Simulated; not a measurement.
**Cm⁴⁺ in [Rn] 5f6: an all-electron calculation**

Wanted: eigenvalues, radial structure and energy terms of the curium ion Cm4+.

Program: a radial shooting solver on a logarithmic mesh, Libxc functionals. Level of theory: scalar-relativistic Kohn-Sham, PW91, spin-polarised, spherical densities, point nucleus; open shells are filled with parallel spins first. These are calculated values, not measurements, unless marked.

### 1 The system

```
element       : curium (Z = 96)
charge        : +4
electrons     : 92
configuration : [Rn] 5f6
```

The outer shells:

Cm⁴⁺
```
[Rn] core
5f [↑ ][↑ ][↑ ][↑ ][↑ ][↑ ][  ]
```

In the logs a row gives level, spin channel, occupation and eigenvalue; Etot, Ekin, Encl (electron-nucleus), Eh (Hartree) and Exc are energies, all in hartree; err is the last residual, it the number of iterations.

### 2 Self-consistent calculation

Input:

```text
Z 96
configuration [Rn] 5f6
relativity scalar-relativistic
functional pw91,pw91
spin polarised
nucleus point
c 137.035999084
```

The program printed:

```text
1s      1   1.0000       -4741.96540450
2s      1   1.0000        -902.66911829
2p      1   3.0000        -737.47161791
3s      1   1.0000        -232.26005854
3p      1   3.0000        -186.91387828
3d      1   5.0000        -150.37272642
4s      1   1.0000         -61.87311673
4p      1   3.0000         -47.09933678
4d      1   5.0000         -33.20542066
4f      1   7.0000         -18.80881592
5s      1   1.0000         -15.30424106
5p      1   3.0000         -10.64896203
5d      1   5.0000          -6.00211281
5f      1   6.0000          -1.75375689
6s      1   1.0000          -3.54289384
6p      1   3.0000          -2.36527452
1s      2   1.0000       -4741.96551094
2s      2   1.0000        -902.66828806
2p      2   3.0000        -737.47079434
3s      2   1.0000        -232.23191712
3p      2   3.0000        -186.88421820
3d      2   5.0000        -150.34942369
4s      2   1.0000         -61.85486582
4p      2   3.0000         -47.08413943
4d      2   5.0000         -33.18851804
4f      2   7.0000         -18.78180147
5s      2   1.0000         -15.21460802
5p      2   3.0000         -10.53252004
5d      2   5.0000          -5.86342451
5f      2   0.0000          -1.61555917
6s      2   1.0000          -3.41693579
6p      2   3.0000          -2.27247283
Etot -31225.431149747594
Ekin 37516.078369821495
Encl -79623.44680991376
Eh 11393.231139033662
Exc -511.2938486889892
err 1.0909549291432892e-08
it 15
```

### 3 Orbitals and density

From the orbitals of this run (lengths in bohr):

| level | occupation | energy (eV) | <r> | outermost maximum (interpolated) | 90 % within | nodes |
| --- | --- | --- | --- | --- | --- | --- |
| 1s down | 1 | -129035 | 0.01277 | 0.00749 | 0.0238 | 0 |
| 1s up | 1 | -129035 | 0.01277 | 0.00749 | 0.0238 | 0 |
| 2s up | 1 | -24563 | 0.05362 | 0.0451 | 0.0840 | 1 |
| 2s down | 1 | -24563 | 0.05362 | 0.0451 | 0.0840 | 1 |
| 2p up | 3 | -20068 | 0.05065 | 0.0391 | 0.0830 | 0 |
| 2p down | 3 | -20068 | 0.05065 | 0.0391 | 0.0830 | 0 |
| 3s up | 1 | -6320.1 | 0.1385 | 0.128 | 0.204 | 2 |
| 3s down | 1 | -6319.4 | 0.1385 | 0.128 | 0.204 | 2 |
| 3p up | 3 | -5086.2 | 0.1439 | 0.132 | 0.215 | 1 |
| 3p down | 3 | -5085.4 | 0.1439 | 0.132 | 0.215 | 1 |
| 3d up | 5 | -4091.9 | 0.1312 | 0.108 | 0.203 | 0 |
| 3d down | 5 | -4091.2 | 0.1312 | 0.108 | 0.203 | 0 |
| 4s up | 1 | -1683.7 | 0.2986 | 0.285 | 0.427 | 3 |
| 4s down | 1 | -1683.2 | 0.2986 | 0.285 | 0.427 | 3 |
| 4p up | 3 | -1281.6 | 0.3237 | 0.307 | 0.467 | 2 |
| 4p down | 3 | -1281.2 | 0.3237 | 0.307 | 0.467 | 2 |
| 4d up | 5 | -903.57 | 0.3351 | 0.309 | 0.495 | 1 |
| 4d down | 5 | -903.11 | 0.3351 | 0.309 | 0.495 | 1 |
| 4f up | 7 | -511.81 | 0.3275 | 0.266 | 0.505 | 0 |
| 4f down | 7 | -511.08 | 0.3274 | 0.266 | 0.504 | 0 |
| 5s up | 1 | -416.45 | 0.6131 | 0.585 | 0.864 | 4 |
| 5s down | 1 | -414.01 | 0.6116 | 0.584 | 0.862 | 4 |
| 5p up | 3 | -289.77 | 0.6925 | 0.653 | 0.983 | 3 |
| 5p down | 3 | -286.60 | 0.6905 | 0.651 | 0.980 | 3 |
| 5d up | 5 | -163.33 | 0.8029 | 0.732 | 1.16 | 2 |
| 5d down | 5 | -159.55 | 0.8007 | 0.729 | 1.16 | 2 |
| 6s up | 1 | -96.407 | 1.316 | 1.22 | 1.86 | 5 |
| 6s down | 1 | -92.980 | 1.328 | 1.23 | 1.88 | 5 |
| 6p up | 3 | -64.362 | 1.593 | 1.45 | 2.27 | 4 |
| 6p down | 3 | -61.837 | 1.618 | 1.46 | 2.31 | 4 |
| 5f up | 6 | -47.722 | 1.139 | 0.908 | 1.77 | 1 |
| 5f down | 0 | -43.962 | 1.161 | 0.906 | 1.83 | 1 |

Radial density 4πr²ρ:

```csv
r (bohr),4πr²ρ (e/bohr)
0.000697,17.85
0.00108,30.97
0.00168,51.51
0.00259,79.65
0.00402,112.5
0.00624,137.0
0.00961,137.9
0.0149,123.3
0.0232,141.7
0.0357,188.2
0.0554,166.9
0.0861,164.1
0.133,171.5
0.206,117.2
0.320,123.2
0.492,50.31
0.764,37.62
1.19,16.66
1.83,6.158
2.84,0.4974
```

Radial Coulomb (F) and exchange (G) integrals, eV:

```csv
integral,shells,value
F0,"5f, 5f",21.669
F2,"5f, 5f",10.891
F4,"5f, 5f",7.142
F6,"5f, 5f",5.253
F0,"5f, 6p",17.317
F2,"5f, 6p",7.757
G2,"5f, 6p",4.968
G4,"5f, 6p",3.724
F0,"5f, 6s",19.710
G3,"5f, 6s",6.202
```

X-ray form factor f at sin θ/λ (1/Å): 0.05: 91.16, 0.15: 85.24, 0.25: 76.50, 0.4: 64.21, 0.6: 52.42, 1: 37.35, 1.5: 26.08.

### 4 Results

| quantity | value |
| --- | --- |
| total energy | -31225.4311 hartree |
| exchange-correlation share of it | 1.64 % |
| −T/E | 1.2015 |
| highest occupied level | 5f up, -47.722 eV |
| most extended occupied level | 6p down, <r> = 1.62 bohr |
| radius at density 0.001 e/bohr³ | 3.29 bohr |
| maxima of the radial density | 4 |
| ionisation energy, NIST | 51 (theory) eV |

The radial density shows 4 maxima for 6 occupied principal shells; where shells overlap, one shows as a shoulder or not at all. Relativity lifts −T/E to 1.201. The top level binds by 47.722 eV, 94 % of the NIST ionisation energy of 51 eV. Open shells are spherical and high-spin; term and fine-structure splittings are not resolved. Spin-orbit splitting is averaged out at the scalar-relativistic level.

The run behind this took 0.48 s of wall time on one thread (processor not recorded).
